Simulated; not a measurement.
# KRb2CrF6: a trial structure relaxed, part 2 of 2

Where does KRb2CrF6 go from the start given, structure reported for this formula (Fm-3m, No. 225)?

DFT r2SCAN, scalar-relativistic, plane waves, PAW. Earlier steps stand in the parts before.

## (4) Relaxing cell and atoms

File input.yaml:

```yaml
crystal:
  lattice:
    - [0.0, 4.4063051124, 4.4063051124]
    - [4.4063051124, 0.0, 4.4063051124]
    - [4.4063051124, 4.4063051124, 0.0]
  atoms:
    - { symbol: K, position: [0.5, 0.5, 0.5] }
    - { symbol: Rb, position: [0.25, 0.25, 0.25] }
    - { symbol: Rb, position: [0.75, 0.75, 0.75] }
    - { symbol: Cr, position: [0.0, 0.0, 0.0], spin: 2.63 }
    - { symbol: F, position: [0.783202035, 0.216797965, 0.216797965] }
    - { symbol: F, position: [0.216797965, 0.783202035, 0.216797965] }
    - { symbol: F, position: [0.216797965, 0.783202035, 0.783202035] }
    - { symbol: F, position: [0.783202035, 0.216797965, 0.783202035] }
    - { symbol: F, position: [0.216797965, 0.216797965, 0.783202035] }
    - { symbol: F, position: [0.783202035, 0.783202035, 0.216797965] }
basis:
  ecutwfc: 500
kpoints:
  mp_grid: { grid: [6, 6, 6] }
hamiltonian:
  xc: r2scan
scf:
  occupations: { method: gaussian, width: 0.02 }
output:
  forces: true
  stress: true
  eigenvalues: true
  populations: true
magnetization:
  spin_polarized: true
relax:
  adjacent_minimum: "off"
  f_tol: 0.01
  max_steps: 80
  cell: { stress_tol: 0.05 }
```

Run with:

```console
$ dft run input.yaml --threads 1 --pin off --max-ram 2560MiB --backend cpu --events-out ev --progress --plain --runs-dir out
```

What it wrote, cut to the lines that bear on the results:

```text
Warning: RAYON_NUM_THREADS=1 ignored (pool sized by the plan → 1); use --threads N
[...]
Pseudopotentials: kind: paw
Pseudopotential: K, paw, valence charge 9, recommended cutoff 500 eV (meta_gga), K.paw
Pseudopotential: Rb, paw, valence charge 9, recommended cutoff 500 eV (meta_gga), Rb.paw
Pseudopotential: Cr, paw, valence charge 14, recommended cutoff 500 eV (meta_gga), Cr.paw
Pseudopotential: F, paw, valence charge 7, recommended cutoff 500 eV (meta_gga), F.paw
Functional definition: r2SCAN
[...]
Crystal: 10 atoms, lattice volume = 171.101 Å³
Basis set: ecut = 500 eV, 4285 PW (Γ), exchange–correlation on 192×192×192 points (64 copies of the dense FFT grid, shifted against one another)
Bands: 53, of which v1, the nominal top of the filled ones, is band 42 counted from 1 (41 counted from 0)
Symmetry: 48 space group operations
[...]
    - { symbol: Rb, position: [0.25, 0.25, 0.25] }
    - { symbol: Rb, position: [0.75, 0.75, 0.75] }
    - { symbol: Cr, position: [0.0, 0.0, 0.0] }
    - { symbol: F, position: [0.783202035, 0.21679796499999998, 0.21679796500000004] }
    - { symbol: F, position: [0.21679796499999998, 0.783202035, 0.21679796500000004] }
    - { symbol: F, position: [0.21679796500000004, 0.783202035, 0.783202035] }
    - { symbol: F, position: [0.783202035, 0.21679796500000004, 0.783202035] }
    - { symbol: F, position: [0.21679796499999998, 0.21679796499999998, 0.783202035] }
    - { symbol: F, position: [0.783202035, 0.783202035, 0.21679796500000004] }
--- Löwdin populations: 10 sites ---
  site symbol       q [e]    m [muB]
     0      K      8.1725    -0.0001
     1     Rb      8.1114     0.0106
     2     Rb      8.1114     0.0106
     3     Cr     12.4008     2.7237
     4      F      7.6419     0.0267
     5      F      7.6419     0.0267
     6      F      7.6419     0.0267
     7      F      7.6419     0.0267
     8      F      7.6419     0.0267
     9      F      7.6419     0.0267
  spilling = 0.004250 (of n_electrons = 83.000000)
```

It took 2.2 min on 1 thread of Arm Neoverse V1, shared host; peak memory 1.1 GiB.

The steps of the relaxation:

```
step  energy from step 1 (eV/cell)  largest force component (eV/Å)  pressure (GPa)  volume (Å³)
   1                        0.0000                          0.0082           -0.03       171.10
   2                        0.0000                          0.0081           -0.03       171.10
```

Step 1 is the start. Step 2 repeats the geometry before it on a plane-wave basis chosen anew for that cell, so its energy need not be comparable with the rows above.

Lengths and angles in the start's conventional setting:

|  | before | after | change |
| --- | --- | --- | --- |
| a (Å) | 8.813 | 8.813 | 0.0 % |
| b (Å) | 8.813 | 8.813 | 0.0 % |
| c (Å) | 8.813 | 8.813 | 0.0 % |
| volume (Å³/atom) | 17.11 | 17.11 | 0.0 % |
| shortest distance (Å) | 1.911 | 1.911 | 0.0 % |
| space group (0.01 Å) | Fm-3m | Fm-3m | same |

The run keeps the 48 symmetry operations of the start, so it could not have lowered the symmetry.

Site by site:

| atom | moment in the atom's sphere (μB) | Löwdin electrons |
| --- | --- | --- |
| K1 | 0.00 | 8.17 |
| Rb2 | 0.00 | 8.11 |
| Rb3 | 0.00 | 8.11 |
| Cr4 | 2.39 | 12.40 |
| F5 | 0.02 | 7.64 |
| F6 | 0.02 | 7.64 |
| F7 | 0.02 | 7.64 |
| F8 | 0.02 | 7.64 |
| F9 | 0.02 | 7.64 |
| F10 | 0.02 | 7.64 |

The Löwdin counts miss 0.35 of the 83 electrons, which the atomic orbitals do not span, so they are no charges.

## (5) Results

The summary covers parts 1 to 2. Changes of volume or cell count from the first structure of part 1.

Formation energies count from the elements, computed with the same settings in runs not shown here.

| quantity | value |
| --- | --- |
| cell (conventional) | a = 8.813 Å, b = 8.813 Å, c = 8.813 Å, α = 90.00°, β = 90.00°, γ = 90.00° |
| space group | Fm-3m (No. 225) |
| volume | 17.11 Å³/atom |
| gap on the mesh | 3.74 eV |
| formation energy from the elements | -3.147 eV/atom |
| largest moment | 2.39 μB |

In words: The space group stayed Fm-3m, and from the first guess the volume went from 17.14 to 17.11 Å³/atom. With -3.15 eV/atom it lies under the elements, which doesn't yet make it stable against other compounds of them. Other magnetic orders or occupations could lie lower; they were not searched in full.

These are semilocal Kohn-Sham gaps, which aren't the measured quantity. Such gaps usually fall short of the measured ones.
